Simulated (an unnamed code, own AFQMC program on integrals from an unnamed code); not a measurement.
# BeLi− (singlet): AFQMC on the coupled-cluster ladder at distance Li1–Be2 = 7.858 Å, aug-cc-pVDZ, part 2 of 2

unnamed code, Gaussian basis, and an in-house AFQMC program on its integrals; all values are calculated; aug-cc-pVDZ, frozen cores. The steps go on from the part before.

### 15 CCSD(T) on UHF

in.yaml reads:

```yaml
crystal:
  periodic: [false, false, false]
  atoms:
    - {symbol: Li, position_ang: [0.000000, 0.000000, 0.000000]}
    - {symbol: Be, position_ang: [0.000000, 0.000000, 7.858000]}
basis:
  gaussian: {orbitals: aug-cc-pVDZ}
total_charge: -1
magnetization: {spin_polarized: true, initial_magnetization: 0}
correlation: {method: ccsd_t, electrons: outside_noble_gas, hamiltonian_folder: ham}
```

Run with:

```sh
$ dft run in.yaml --threads 1 --pin off --events-out ev --progress --plain --max-ram 1382MiB
```

Log (excerpt; [...] marks lines left out):

```text
Functional definition: HF
  name "HF"
  cite "Fock, Z. Phys. 61, 126 (1930) doi:10.1007/BF01340294"
  parent pbe
[...]
408 factors; integrals over basis functions are off by at most 1.7e-4 eV
[...]
mean field -598.74957396 eV, -22.0036409961 hartree, gradient 1.7e-6 eV, S^2 0.675077; 42 other end points of the search recorded, 0 dependent functions left out
determinant -598.74957396 eV, -22.0036409961 hartree, with singles and doubles -600.59223909 eV, -22.0713576904 hartree
determinant -598.74687866 eV, -22.0035419457 hartree, with singles and doubles -600.59177864 eV, -22.0713407691 hartree
determinant -598.74198811 eV, -22.0033622212 hartree, with singles and doubles -600.59505582 eV, -22.0714612034 hartree
determinant -598.44009418 eV, -21.9922678237 hartree, with singles and doubles -599.76897043 eV, -22.0411031254 hartree
[...]
determinant -595.90678909 eV, -21.8991705791 hartree, with singles and doubles -597.44740298 eV, -21.9557870951 hartree
determinant -598.74957396 eV, -22.0036409961 hartree, with singles and doubles -600.59680189 eV, -22.0715253704 hartree
determinant -598.74687866 eV, -22.0035419457 hartree, with singles and doubles -600.59645335 eV, -22.0715125618 hartree
determinant -598.74198811 eV, -22.0033622212 hartree, with singles and doubles -600.59756604 eV, -22.0715534523 hartree
2 core orbitals not correlated: weight in the atoms' cores, before any rotation towards them, 1.000 or more for the frozen orbitals, at most 0.000 for the correlated occupied ones
reference -598.74198811 eV, -22.0033622212 hartree; 2, 2 occupied and 42, 42 virtual orbitals, 408 factors
second order -0.88297908 eV of doubles, -0.00000000 eV of singles
cycle   1  -1.85557740 eV  change    5.3e-7 eV  update   4.2e-6
[...]
cycle   5  -1.85557997 eV  change   -1.7e-6 eV  update   1.0e-6
perturbative correction -0.00253162 eV, -0.0000930354 hartree
Total energy: -600.60009971 eV, -22.0716465629 hartree
```

It took 10 s on 1 thread of Arm Neoverse V1, shared host.

From the report: ⟨S²⟩ of the determinant 0.616 (pure singlet: 0.00); correlation -1.8581 eV; T1 0.181; largest double amplitude 0.18. The determinant is far from a pure spin state, so its energy mixes those of several spin states (harmless only where they are near-degenerate, as at dissociation).

This run also writes the integrals to the folder ham.

### 16 Full CI

in.yaml reads:

```yaml
hamiltonian:
  integrals:
    folder: ../ham
correlation: {method: fci}
```

The command is unchanged.

Log:

```text
Functional definition: HF
  name "HF"
  cite "Fock, Z. Phys. 61, 126 (1930) doi:10.1007/BF01340294"
  parent pbe
  exchange = exact_x
  correlation = 0
reference -598.74198811 eV, -22.0033622212 hartree; 2, 2 occupied and 42, 42 virtual orbitals, 408 factors
state -600.60114894 eV, -22.0716851215 hartree
Total energy: -600.60114894 eV, -22.0716851215 hartree
```

Wall time 41 s (1 thread of Arm Neoverse V1, shared host).

From the report: 229,396 determinants.

### 17 Full CI (triplet)

in.yaml reads:

```yaml
crystal:
  periodic: [false, false, false]
  atoms:
    - {symbol: Li, position_ang: [0.000000, 0.000000, 0.000000]}
    - {symbol: Be, position_ang: [0.000000, 0.000000, 7.858000]}
basis:
  gaussian: {orbitals: aug-cc-pVDZ}
total_charge: -1
magnetization: {spin_polarized: false, initial_magnetization: 2}
correlation: {method: fci, electrons: outside_noble_gas}
```

The command is unchanged.

Log (excerpt; [...] marks lines left out):

```text
Functional definition: HF
  name "HF"
  cite "Fock, Z. Phys. 61, 126 (1930) doi:10.1007/BF01340294"
  parent pbe
[...]
722 factors; integrals over basis functions are off by at most 2.4e-7 eV
[...]
mean field -598.54880842 eV, -21.9962629985 hartree, gradient 1.5e-6 eV, S^2 2.000000; 18 other end points of the search recorded, 0 dependent functions left out
[...]
determinant -598.54880842 eV, -21.9962629985 hartree, with singles and doubles -599.88205639 eV, -22.0452589578 hartree
determinant -598.52788328 eV, -21.9954940136 hartree, with singles and doubles -599.87470541 eV, -22.0449888142 hartree
determinant -598.54880842 eV, -21.9962629985 hartree, with singles and doubles -599.87000590 eV, -22.0448161102 hartree
determinant -598.52788328 eV, -21.9954940136 hartree, with singles and doubles -599.86759727 eV, -22.0447275948 hartree
2 core orbitals not correlated: weight in the atoms' cores, before any rotation towards them, 1.000 or more for the frozen orbitals, at most 0.000 for the correlated occupied ones
reference -598.54880842 eV, -21.9962629985 hartree; 3, 1 occupied and 41, 43 virtual orbitals, 722 factors
state -599.87794725 eV, -22.0451079495 hartree
Total energy: -599.87794725 eV, -22.0451079495 hartree
```

Wall time 10 s (1 thread of Arm Neoverse V1, shared host).

From the report: 229,396 determinants, symmetry A1.

### 18 CCSDT(Q) on UHF

Edit in.yaml of step 17 so:

```diff
@@ -8,3 +8,3 @@
 total_charge: -1
-magnetization: {spin_polarized: false, initial_magnetization: 2}
-correlation: {method: fci, electrons: outside_noble_gas}
+magnetization: {spin_polarized: true, initial_magnetization: 0}
+correlation: {method: ccsdt_q, electrons: outside_noble_gas}
```

Same command.

Log (excerpt; [...] marks lines left out):

```text
Functional definition: HF
  name "HF"
  cite "Fock, Z. Phys. 61, 126 (1930) doi:10.1007/BF01340294"
  parent pbe
[...]
722 factors; integrals over basis functions are off by at most 2.4e-7 eV
[...]
mean field -598.74959309 eV, -22.0036416989 hartree, gradient 2.1e-6 eV, S^2 0.675160; 42 other end points of the search recorded, 0 dependent functions left out
determinant -598.74959309 eV, -22.0036416989 hartree, with singles and doubles -600.59288811 eV, -22.0713815416 hartree
determinant -598.74689578 eV, -22.0035425747 hartree, with singles and doubles -600.59261944 eV, -22.0713716680 hartree
determinant -598.74200390 eV, -22.0033628015 hartree, with singles and doubles -600.59570797 eV, -22.0714851696 hartree
determinant -598.44010272 eV, -21.9922681376 hartree, with singles and doubles -599.76955545 eV, -22.0411246245 hartree
[...]
determinant -595.90680032 eV, -21.8991709915 hartree, with singles and doubles -597.44959320 eV, -21.9558675842 hartree
determinant -598.74959309 eV, -22.0036416989 hartree, with singles and doubles -600.59687209 eV, -22.0715279501 hartree
determinant -598.74689578 eV, -22.0035425747 hartree, with singles and doubles -600.59652549 eV, -22.0715152130 hartree
determinant -598.74200390 eV, -22.0033628015 hartree, with singles and doubles -600.59763856 eV, -22.0715561173 hartree
[...]
2 core orbitals not correlated: weight in the atoms' cores, before any rotation towards them, 1.000 or more for the frozen orbitals, at most 0.000 for the correlated occupied ones
reference -598.74200390 eV, -22.0033628015 hartree; 2, 2 occupied and 42, 42 virtual orbitals, 722 factors
second order -0.88296274 eV of doubles, -0.00000000 eV of singles
cycle   1  -1.21365012 eV  change   -3.3e-1 eV  update   1.1e-1
[...]
cycle  26  -1.85902953 eV  change    1.2e-7 eV  update   3.2e-7
perturbative correction -0.00020665 eV, -0.0000075943 hartree
Total energy: -600.60124008 eV, -22.0716884709 hartree
```

It took 23 s on 1 thread of Arm Neoverse V1, shared host.

From the report: ⟨S²⟩ of the determinant 0.616 (pure singlet: 0.00); correlation -1.8592 eV; T1 0.182; largest double amplitude 0.18. The determinant is far from a pure spin state, so its energy mixes those of several spin states (harmless only where they are near-degenerate, as at dissociation).

### 19 Phaseless AFQMC, CISD trial on UHF

It reads the integrals that the CCSD(T) run on this determinant wrote.

Run with:

```sh
$ afqmc ham --method phaseless --trial cisd --walkers 60 --populations 1 --least-time 40 --time-step 0.005 --steps-per-block 50 --equilibration-blocks 40 --max-blocks 300 --target-error 0.00048 --factor-cut 1e-05 --start spin_pure --seed 9174 --release-times 0.24,0.51,0.99,1.62,2.4 --release-step 0.03 --release-every 4 --taylor-order 6
```

Log:

```text
orbitals 44  electrons 2 2  factors 273 of 408
reference energy -22.00336222 Eh
CCSD correlation -0.06819127 Eh in 18 cycles, weight of the determinant in the CISD state 0.6038
energy of the start -22.058642 Eh
 block  time / (1/Eh)  mean weight  energy / Eh
     1     0.250  0.9998  -22.060497
     2     0.500  0.9998  -22.061715
     3     0.750  1.0000  -22.063067
     4     1.000  1.0001  -22.063206
     5     1.250  0.9996  -22.063872
     6     1.500  1.0000  -22.064930
     7     1.750  1.0000  -22.065685
     8     2.000  1.0005  -22.067434
     9     2.250  0.9992  -22.067633
    10     2.500  0.9997  -22.068238
    17     4.250  1.0004  -22.069039
    25     6.250  0.9993  -22.072972
    33     8.250  1.0004  -22.069980
    41    10.250  1.0000  -22.069014
    49    12.250  1.0008  -22.074850
    57    14.250  1.0007  -22.075511
    65    16.250  1.0002  -22.080682
    73    18.250  1.0006  -22.067662
    81    20.250  1.0027  -22.067929
    89    22.250  1.0006  -22.066954
    97    24.250  0.9997  -22.068382
   105    26.250  1.0000  -22.064881
   113    28.250  0.9998  -22.070250
   121    30.250  0.9990  -22.070150
   129    32.250  0.9998  -22.070554
   137    34.250  1.0001  -22.069950
   145    36.250  0.9993  -22.071535
   153    38.250  0.9995  -22.073642
   161    40.250  0.9996  -22.069112
   169    42.250  1.0000  -22.073836
   177    44.250  1.0000  -22.070193
   185    46.250  1.0002  -22.068367
   193    48.250  0.9990  -22.070680
   201    50.250  1.0017  -22.070458
   209    52.250  1.0007  -22.072368
   217    54.250  1.0006  -22.068811
   225    56.250  0.9997  -22.074287
   233    58.250  1.0010  -22.078628
   241    60.250  0.9996  -22.079964
   249    62.250  1.0012  -22.074151
   257    64.250  1.0003  -22.072796
   265    66.250  1.0007  -22.068873
   273    68.250  0.9997  -22.068784
   281    70.250  0.9998  -22.070733
   289    72.250  1.0001  -22.066314
   297    74.250  1.0003  -22.071717
   305    76.250  1.0002  -22.068225
   313    78.250  0.9998  -22.073316
   321    80.250  1.0010  -22.066799
   329    82.250  0.9994  -22.075356
   337    84.250  1.0003  -22.071110
blocks merged  error / Eh  count
     1  0.000188  300
     2  0.000250  150
     4  0.000332  75
     8  0.000432  37
    16  0.000581  18
    32  0.000587  9
released: time / (1/Eh)  energy / Eh  error  mean overlap
  0.24  -22.070713  0.000603  1.0063
  0.51  -22.070971  0.000586  0.9985
  0.99  -22.070724  0.000537  1.0094
  1.62  -22.070737  0.000421  1.0121
  2.40  -22.071494  0.000528  0.9867
energy -22.070716 +/- 0.000581 Eh
```

Energy -600.5748 ± 0.0158 eV. The run doesn't count as converged. Caveats: constraint bias not in the error; error not settled.

### 20 Phaseless AFQMC, single-determinant trial on UHF

It reads the integrals that the CCSD(T) run on this determinant wrote.

Run with:

```sh
$ afqmc ham --method phaseless --trial hf --walkers 120 --populations 1 --least-time 40 --time-step 0.005 --steps-per-block 20 --equilibration-blocks 160 --max-blocks 600 --target-error 0.00144 --factor-cut 1e-05 --start spin_pure --seed 1488 --taylor-order 6
```

Log:

```text
orbitals 44  electrons 2 2  factors 273 of 408
reference energy -22.00336222 Eh
CCSD correlation -0.06819127 Eh in 18 cycles, weight of the determinant in the CISD state 0.6038
energy of the start -22.007369 Eh
 block  time / (1/Eh)  mean weight  energy / Eh
     1     0.100  0.9998  -22.010589
     2     0.200  1.0002  -22.014160
     3     0.300  0.9998  -22.016886
     4     0.400  0.9996  -22.018783
     5     0.500  1.0000  -22.021301
     6     0.600  1.0000  -22.023561
     7     0.700  1.0007  -22.025140
     8     0.800  1.0003  -22.026688
     9     0.900  0.9997  -22.028479
    10     1.000  0.9998  -22.030217
    15     1.500  1.0003  -22.037030
    29     2.900  0.9995  -22.046277
    43     4.300  1.0000  -22.060572
    57     5.700  1.0001  -22.066680
    71     7.100  1.0000  -22.080105
    85     8.500  0.9999  -22.063245
    99     9.900  0.9996  -22.070708
   113    11.300  0.9999  -22.062214
   127    12.700  0.9999  -22.064314
   141    14.100  0.9999  -22.060501
   155    15.500  1.0002  -22.070038
   169    16.900  1.0004  -22.081108
   183    18.300  1.0005  -22.068776
   197    19.700  1.0007  -22.067671
   211    21.100  1.0005  -22.061489
   225    22.500  1.0000  -22.073654
   239    23.900  1.0000  -22.075152
   253    25.300  1.0000  -22.076196
   267    26.700  0.9995  -22.056783
   281    28.100  1.0000  -22.065404
   295    29.500  0.9998  -22.069381
   309    30.900  1.0003  -22.073001
   323    32.300  0.9983  -22.071405
   337    33.700  1.0002  -22.052818
   351    35.100  0.9998  -22.070786
   365    36.500  0.9995  -22.077390
   379    37.900  1.0007  -22.070805
   393    39.300  1.0008  -22.058381
   407    40.700  0.9990  -22.064004
   421    42.100  1.0011  -22.063254
   435    43.500  1.0014  -22.076439
   449    44.900  1.0006  -22.068592
   463    46.300  0.9997  -22.065379
   477    47.700  1.0003  -22.073477
   491    49.100  1.0012  -22.066385
   505    50.500  0.9998  -22.061634
   519    51.900  1.0001  -22.057657
   533    53.300  1.0008  -22.060646
   547    54.700  1.0006  -22.071032
blocks merged  error / Eh  count
     1  0.000353  400
     2  0.000449  200
     4  0.000574  100
     8  0.000721  50
    16  0.000915  25
    32  0.000676  12
energy -22.066768 +/- 0.000915 Eh
```

Energy -600.4673 ± 0.0249 eV. The run doesn't count as converged. Caveats: constraint bias not in the error; error not settled.

### 21 All levels side by side

On the RHF determinant, counted from full CI (exact for this spin and basis):

| level | energy (eV) | from full CI (meV) | statistical error (meV) |
| --- | --- | --- | --- |
| HF | -598.6539 | +1947.5 |  |
| MP2 | -599.7994 | +801.9 |  |
| CCSD | -600.5976 | +3.7 |  |
| CCSD(T) | -600.6001 | +1.2 |  |
| CCSDT(Q) | -600.6012 | +0.1 |  |
| full CI | -600.6013 | 0.0 |  |
| Phaseless AFQMC, CISD trial, step 0.005, 60 walkers | -600.5765 | +24.8 | 5.6 |
| Phaseless AFQMC, single-determinant trial, step 0.005, 120 walkers | -600.5387 | +62.6 | 37.4 |

The functionals' totals stand on their own zeros and serve differences with other points: PBE -601.783 eV; r2SCAN -602.731 eV; PBE0 -601.993 eV; B3LYP -603.752 eV; wB97M-V -602.738 eV; B2PLYP -602.289 eV.

### 22 Summary of results

What follows sums up all 2 parts.

| quantity | value |
| --- | --- |
| CCSD(T) on RHF from full CI | +1.2 meV |
| Phaseless AFQMC, CISD trial on RHF from full CI | +24.8 ± 5.6 meV |
| Phaseless AFQMC, single-determinant trial on RHF from full CI | +62.6 ± 37.4 meV |

In words: On RHF the phaseless walk with the CISD trial lies +24.8 meV from full CI, 4 times its error bar: mostly the bias of the constraint. Error bars are statistical and leave out the constraint, the time step and what remains of the start.
